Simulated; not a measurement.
# Sb: energies, forces and stress near the listed structure, part 2 of 2

A set of self-consistent runs on Sb under further strains and shifts, swapped elements, distortions that keep the symmetry, other functionals, to map its energy surface near the listed cell.

DFT PBE, scalar-relativistic, plane waves, PAW.

## (7) Substitution of an element, cell strained: Sb → N

input.yaml reads:

```yaml
crystal:
  lattice:
    - [2.1655089433, 0.0, 0.0]
    - [0.0, 2.1655089433, 0.0]
    - [0.0, 0.0, 2.1655089433]
  atoms:
    - { symbol: "N", position: [0.0, 0.0, 0.0] }
basis:
  ecutwfc: 420
kpoints:
  mp_grid: { grid: [20, 20, 20] }
hamiltonian:
  xc: pbe
scf:
  occupations: { method: gaussian, width: 0.1 }
output:
  forces: true
  stress: true
  eigenvalues: true
```

Started as:

```bash
$ dft run input.yaml --threads 1 --pin off --max-ram 1331MiB --backend cpu --events-out ev --progress --plain --runs-dir out
```

Standard output (excerpt; [...] marks lines left out):

```text
Warning: RAYON_NUM_THREADS=1 ignored (pool sized by the plan → 1); use --threads N
[...]
Pseudopotentials: kind: paw
Pseudopotential: N, paw, valence charge 5, recommended cutoff 420 eV (normal), N.paw
Functional definition: PBE
[...]
Crystal: 1 atoms, lattice volume = 10.155 Å³
Basis set: ecut = 420 eV, 203 PW (Γ), exchange–correlation on 30×30×30 points (8 copies of the dense FFT grid, shifted against one another)
Bands: 7, of which v1, the nominal top of the filled ones, is band 3 counted from 1 (2 counted from 0)
Symmetry: 48 space group operations
Space group: Pm-3m (ITA 221), of the structure as read, at distance tolerance 2.2e-5 Å
k-points: 286 of 8000
[...]
SCF iter   1: F=—  HF=-380.048816 eV  |F-HF|=—  |Δ(HF+E_count)|=         —  Δρ=2.41e-3  dr2=4.25e-4  ethr=1.77e-3  ⟨swp⟩=5.1  Hψ=14153  notcnv=0
[...]
SCF iter   6: F=-380.049042 eV  HF=-380.049042 eV  |F-HF|=1.93e-9  |Δ(HF+E_count)|=   2.80e-7  Δρ=6.03e-6  dr2=2.54e-9  ethr=1.13e-9  ⟨swp⟩=2.9  Hψ=7407  notcnv=0
[...]
SCF converged after 6 iterations
Free energy (F): -380.049042 eV
[...]
E sigma→0 (E₀):  -380.047661 eV
Entropy (-TS):   -0.002763 eV (-2.763 meV/atom)
Fermi energy:    3.821392 eV
[...]
--- Forces (eV/Å), atoms counted from 1 ---
  atom   1  N     -0.00000000     0.00000000     0.00000000
[...]
--- Stress (GPa, compression-positive) ---
      -39.218990      -0.000000       0.000000
       -0.000000     -39.218990       0.000000
        0.000000       0.000000     -39.218990
  P = ⅓ Tr σ = -39.2190 GPa (-392.190 kbar)
--- Band table (eV; the first three rows and the last of 286) ---
  k-point 0: bands = ["-13.2244", "6.5493", "6.5493", "6.5493", "19.4054", "26.5712", "26.5712"]
[...]
```

Wall time 4.2 s (1 thread of an x86-64 CPU, shared host); peak memory 0.29 GiB.

## (8) Another functional, on a distorted cell: r2SCAN

What differs from the listed cell: strain xx, yy, zz, yz, xz, xy = +3.9, +3.9, +3.9, +0.0, +0.0, +0.0 %.

input.yaml reads:

```yaml
crystal:
  lattice:
    - [3.282134, 0.0, 0.0]
    - [0.0, 3.282134, 0.0]
    - [0.0, 0.0, 3.282134]
  atoms:
    - { symbol: Sb, position: [0.0, 0.0, 0.0] }
basis:
  ecutwfc: 500
kpoints:
  mp_grid: { grid: [14, 14, 14] }
hamiltonian:
  xc: r2scan
scf:
  occupations: { method: gaussian, width: 0.1 }
output:
  forces: true
  stress: true
  eigenvalues: true
  populations: true
```

Started as:

```bash
$ dft run input.yaml --threads 1 --pin off --max-ram 1331MiB --backend cpu --events-out ev --progress --plain --runs-dir out
```

Standard output (excerpt; [...] marks lines left out):

```text
Warning: RAYON_NUM_THREADS=1 ignored (pool sized by the plan → 1); use --threads N
[...]
Pseudopotentials: kind: paw
Pseudopotential: Sb, paw, valence charge 15, recommended cutoff 500 eV (meta_gga), Sb.paw
Functional definition: r2SCAN
[...]
Crystal: 1 atoms, lattice volume = 35.356 Å³
Basis set: ecut = 500 eV, 895 PW (Γ), exchange–correlation on 96×96×96 points (64 copies of the dense FFT grid, shifted against one another)
Bands: 12, of which v1, the nominal top of the filled ones, is band 8 counted from 1 (7 counted from 0)
Symmetry: 48 space group operations
Space group: Pm-3m (ITA 221), of the structure as read, at distance tolerance 3.3e-5 Å
k-points: 120 of 2744
[...]
SCF iter   1: F=—  HF=-6498.909438 eV  |F-HF|=—  |Δ(HF+E_count)|=         —  Δρ=4.40e-3  dr2=2.30e-3  dr2_τ=3.08e-4  ethr=1.77e-3  ⟨swp⟩=5.2  Hψ=8587  notcnv=0
[...]
SCF iter   6: F=-6498.911537 eV  HF=-6498.911537 eV  |F-HF|=1.49e-10  |Δ(HF+E_count)|=   3.06e-8  Δρ=1.73e-6  dr2=7.67e-10  dr2_τ=1.33e-10  ethr=1.73e-10  ⟨swp⟩=4.9  Hψ=6746  notcnv=0
[...]
SCF converged after 6 iterations
Free energy (F): -6498.911537 eV
[...]
E sigma→0 (E₀):  -6498.910328 eV
Entropy (-TS):   -0.002418 eV (-2.418 meV/atom)
Fermi energy:    7.393678 eV
[...]
--- Forces (eV/Å), atoms counted from 1 ---
  atom   1  Sb    -0.00000000     0.00000000     0.00000000
[...]
--- Stress (GPa, compression-positive) ---
       -7.278248      -0.000000       0.000000
        0.000000      -7.278248       0.000000
       -0.000000       0.000000      -7.278248
  P = ⅓ Tr σ = -7.2782 GPa (-72.782 kbar)
--- Band table (eV; the first three rows and the last of 120) ---
  k-point 0: bands = ["-22.3784", "-22.3784", "-22.2725", "-22.2725", "-22.2725", "-4.2740", "10.4512", "10.4512", "10.4512", "14.7167", "14.7167", "15.5297"]
[...]
--- Löwdin populations: 1 site ---
  site symbol       q [e]
     0     Sb     14.9715
  spilling = 0.001900 (of n_electrons = 15.000000)
```

Wall time 14 s (1 thread of an x86-64 CPU, shared host); peak memory 0.41 GiB.

Per atom:

| atom | Löwdin electrons |
| --- | --- |
| Sb1 | 14.97 |

## (9) A distortion that keeps the symmetry

The change: strain xx, yy, zz, yz, xz, xy = -1.0, -1.0, -1.0, +0.0, +0.0, +0.0 %.

input.yaml reads:

```yaml
crystal:
  lattice:
    - [3.1271676, 0.0, 0.0]
    - [0.0, 3.1271676, 0.0]
    - [0.0, 0.0, 3.1271676]
  atoms:
    - { symbol: Sb, position: [0.0, 0.0, 0.0] }
basis:
  ecutwfc: 420
kpoints:
  mp_grid: { grid: [14, 14, 14] }
hamiltonian:
  xc: pbe
scf:
  occupations: { method: gaussian, width: 0.1 }
output:
  forces: true
  stress: true
  eigenvalues: true
  populations: true
```

Started as:

```bash
$ dft run input.yaml --threads 1 --pin off --max-ram 1331MiB --backend cpu --events-out ev --progress --plain --runs-dir out
```

Standard output (excerpt; [...] marks lines left out):

```text
Warning: RAYON_NUM_THREADS=1 ignored (pool sized by the plan → 1); use --threads N
[...]
Pseudopotentials: kind: paw
Pseudopotential: Sb, paw, valence charge 15, recommended cutoff 420 eV (normal), Sb.paw
Functional definition: PBE
[...]
Crystal: 1 atoms, lattice volume = 30.581 Å³
Basis set: ecut = 420 eV, 619 PW (Γ), exchange–correlation on 48×48×48 points (8 copies of the dense FFT grid, shifted against one another)
Bands: 12, of which v1, the nominal top of the filled ones, is band 8 counted from 1 (7 counted from 0)
Symmetry: 48 space group operations
Space group: Pm-3m (ITA 221), of the structure as read, at distance tolerance 3.1e-5 Å
k-points: 120 of 2744
[...]
SCF iter   1: F=—  HF=-6484.443931 eV  |F-HF|=—  |Δ(HF+E_count)|=         —  Δρ=4.77e-4  dr2=3.12e-5  ethr=1.77e-3  ⟨swp⟩=5.2  Hψ=8493  notcnv=0
[...]
SCF iter   6: F=-6484.443156 eV  HF=-6484.443156 eV  |F-HF|=9.09e-12  |Δ(HF+E_count)|=   3.21e-9  Δρ=2.00e-7  dr2=9.76e-12  ethr=1.14e-11  ⟨swp⟩=3.9  Hψ=5298  notcnv=0
[...]
SCF converged after 6 iterations
Free energy (F): -6484.443156 eV
[...]
E sigma→0 (E₀):  -6484.441300 eV
Entropy (-TS):   -0.003712 eV (-3.712 meV/atom)
Fermi energy:    9.534068 eV
[...]
--- Forces (eV/Å), atoms counted from 1 ---
  atom   1  Sb    -0.00000000     0.00000000    -0.00000000
[...]
--- Stress (GPa, compression-positive) ---
       -0.834370      -0.000000       0.000000
        0.000000      -0.834370       0.000000
        0.000000       0.000000      -0.834370
  P = ⅓ Tr σ = -0.8344 GPa (-8.344 kbar)
--- Band table (eV; the first three rows and the last of 120) ---
  k-point 0: bands = ["-19.5603", "-19.5603", "-19.4001", "-19.4001", "-19.4001", "-2.5996", "12.8046", "12.8046", "12.8046", "16.6801", "16.6801", "17.7082"]
[...]
--- Löwdin populations: 1 site ---
  site symbol       q [e]
     0     Sb     14.9666
  spilling = 0.002224 (of n_electrons = 15.000000)
```

Run time: 7.5 s. Hardware: 1 thread of an x86-64 CPU, shared host; peak memory 0.34 GiB.

Per atom:

| atom | Löwdin electrons |
| --- | --- |
| Sb1 | 14.97 |

## (10) A change within the space group

The change: strain xx, yy, zz, yz, xz, xy = +4.2, +4.2, +4.2, +0.0, +0.0, +0.0 %.

input.yaml, as its differences from that of step 9:

```diff
@@ -2,5 +2,5 @@
   lattice:
-    - [3.1271676, 0.0, 0.0]
-    - [0.0, 3.1271676, 0.0]
-    - [0.0, 0.0, 3.1271676]
+    - [3.2920564, 0.0, 0.0]
+    - [0.0, 3.2920564, 0.0]
+    - [0.0, 0.0, 3.2920564]
   atoms:
@@ -19,2 +19 @@
   eigenvalues: true
-  populations: true
```

Started as:

```bash
$ dft run input.yaml --threads 1 --pin off --max-ram 1331MiB --backend cpu --events-out ev --progress --plain --runs-dir out
```

Standard output (excerpt; [...] marks lines left out):

```text
Warning: RAYON_NUM_THREADS=1 ignored (pool sized by the plan → 1); use --threads N
[...]
Pseudopotentials: kind: paw
Pseudopotential: Sb, paw, valence charge 15, recommended cutoff 420 eV (normal), Sb.paw
Functional definition: PBE
[...]
Crystal: 1 atoms, lattice volume = 35.678 Å³
Basis set: ecut = 420 eV, 739 PW (Γ), exchange–correlation on 48×48×48 points (8 copies of the dense FFT grid, shifted against one another)
Bands: 12, of which v1, the nominal top of the filled ones, is band 8 counted from 1 (7 counted from 0)
Symmetry: 48 space group operations
Space group: Pm-3m (ITA 221), of the structure as read, at distance tolerance 3.3e-5 Å
k-points: 120 of 2744
[...]
SCF iter   1: F=—  HF=-6484.315914 eV  |F-HF|=—  |Δ(HF+E_count)|=         —  Δρ=6.59e-4  dr2=8.62e-5  ethr=1.77e-3  ⟨swp⟩=5.2  Hψ=8552  notcnv=0
[...]
SCF iter   6: F=-6484.315323 eV  HF=-6484.315323 eV  |F-HF|=1.48e-10  |Δ(HF+E_count)|=   5.70e-9  Δρ=7.81e-7  dr2=1.21e-10  ethr=9.54e-11  ⟨swp⟩=4.4  Hψ=6055  notcnv=0
[...]
SCF converged after 6 iterations
Free energy (F): -6484.315323 eV
[...]
E sigma→0 (E₀):  -6484.314036 eV
Entropy (-TS):   -0.002573 eV (-2.573 meV/atom)
Fermi energy:    7.391038 eV
[...]
--- Forces (eV/Å), atoms counted from 1 ---
  atom   1  Sb    -0.00000000     0.00000000    -0.00000000
[...]
--- Stress (GPa, compression-positive) ---
       -6.355190      -0.000000       0.000000
        0.000000      -6.355190       0.000000
        0.000000       0.000000      -6.355190
  P = ⅓ Tr σ = -6.3552 GPa (-63.552 kbar)
--- Band table (eV; the first three rows and the last of 120) ---
  k-point 0: bands = ["-21.5531", "-21.5531", "-21.4632", "-21.4632", "-21.4632", "-3.7046", "10.2614", "10.2614", "10.2614", "14.3586", "14.3586", "14.6733"]
[...]
```

It took 6.2 s on 1 thread of an x86-64 CPU, shared host; peak memory 0.34 GiB.

## (11) All points side by side

The summary covers parts 1 to 2.

```
step                                               case  energy (meV/atom)  pressure (GPa)  largest force (eV/Å)  gap on the mesh (eV)
   3        one element swapped, cell strained: Sb → As                n/a            -9.3                  0.00                  0.00
   4                         a change within a subgroup               +0.0             1.9                  0.00                  0.00
   5               a distortion that keeps the symmetry             +62.6*            -5.5                  0.00                  0.00
   7  substitution of an element, cell strained: Sb → N                n/a           -39.2                  0.00                  0.00
   8    another functional, on a distorted cell: r2SCAN                n/a            -7.3                  0.00                  0.00
   9               a distortion that keeps the symmetry             -22.7*            -0.8                  0.00                  0.00
  10                    a change within the space group            +104.5*            -6.4                  0.00                  0.00
```

Energies are counted from step 4, with the smearing taken to zero; a star marks another k mesh, which can shift energies by itself, so starred rows don't rank against the others. Other atoms or functionals have another zero of energy (n/a). A gap of 0.00 means none on the mesh at this level.

What this shows: The distorted cells of the listed formula and level show no gap on the mesh. The runs treat Sb without spin-orbit coupling. 
